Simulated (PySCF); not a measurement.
**HI: bond curves at several levels of theory**

Aim: find the lowest electronic state of HI, scan its bond at several levels of theory, and get bond length, wavenumber and dissociation energy from each curve.

Program: PySCF 2.14.0. Level of theory: H def2-TZVP, I def2-TZVP with ECP28, scalar-relativistic core potentials. These are calculated values, not measurements.

### 1 The job

Settings of the job:

```json
{"atoms": "H, I", "charge": "0", "basis": "H def2-TZVP, I def2-TZVP with ECP28", "Hamiltonian": "scalar-relativistic core potentials", "basis functions": "56", "electrons treated": "26", "masses in u": "1.0078, 126.9045", "levels": "PBE0, PBE, r²SCAN, M06-2X, revPBE, PW91, HF, MP2, SCS-MP2, CCSD, CCSD(T)", "grid": "80 radial by 434 angular points", "occupations": "held fixed by the projection of orbital angular momentum", "dissociation limit": "H + I, each in its ground configuration", "starting distance in angstrom": "1.630", "values of 2S to try": "0, 2"}
```

On the command line:

```bash
OMP_NUM_THREADS=1 python dia.py task.json out
```

After this run come: First curve: PBE0; Other states along the same grid; PBE; r²SCAN; M06-2X; revPBE; PW91 (GGA); RHF (mean field); Adding correlation.

What does the calculation give? Wanted: for each run, Re; ωe; De; μ.

**Answer**, as computed:

Lowest PBE0 solution found, without spin–orbit coupling: ¹Σ⁺ (singlet), closed shell. The other levels ran on it alone.

```csv
level,Re (Å),ωe (cm⁻¹),De (eV),μ (D)
RHF,1.597,2457,2.28,-0.56
RHF-MP2,1.596,2422,3.25,n/a
RHF-SCS-MP2,1.600,2398,3.26,n/a
RHF-CCSD,1.604,2362,3.24,n/a
RHF-CCSD(T),1.607,2338,3.29,n/a
PBE,1.624,2257,3.42,-0.47
revPBE,1.625,2251,3.33,-0.45
PW91,1.623,2259,3.44,-0.46
r²SCAN,1.611,2326,3.41,-0.52
PBE0,1.610,2345,3.36,-0.51
M06-2X,1.607,2363,3.10,-0.51
measured,1.60916,2309.014,n/a,n/a
```

De is counted to H + I in their ground configurations. A positive dipole means H(−)I(+).

Measured values: Huber and Herzberg, Constants of Diatomic Molecules, 1979.

Differences from the measured constants:

```csv
level,Re (mÅ),ωe (%)
RHF,-12,+6.4
RHF-MP2,-13,+4.9
RHF-SCS-MP2,-9,+3.8
RHF-CCSD,-5,+2.3
RHF-CCSD(T),-2,+1.3
PBE,+15,-2.3
revPBE,+16,-2.5
PW91,+13,-2.2
r²SCAN,+2,+0.7
PBE0,+1,+1.5
M06-2X,-3,+2.3
```

In words: Judged by the measured constants: best bond length PBE0 (+1 mÅ), worst revPBE (+16 mÅ); best wavenumber r²SCAN (+0.7 %), worst RHF (+6.4 %). Hartree–Fock falls on the short and stiff side, its usual fault. PBE gives a bond that is too long and too soft, as GGAs tend to. Of the levels with a De here, RHF gives the least (2.28 eV) and PW91 the most (3.44 eV).

Correlated steps freeze 4 core orbitals. Spin–orbit coupling is left out, which matters for elements this heavy, above all for dissociation energies.

**Sources of the measured values.**

Huber and Herzberg, Constants of Diatomic Molecules, 1979 reports, for the gas: bond length Re 1.60916 Å; harmonic wavenumber ωe 2309.01 cm⁻¹.
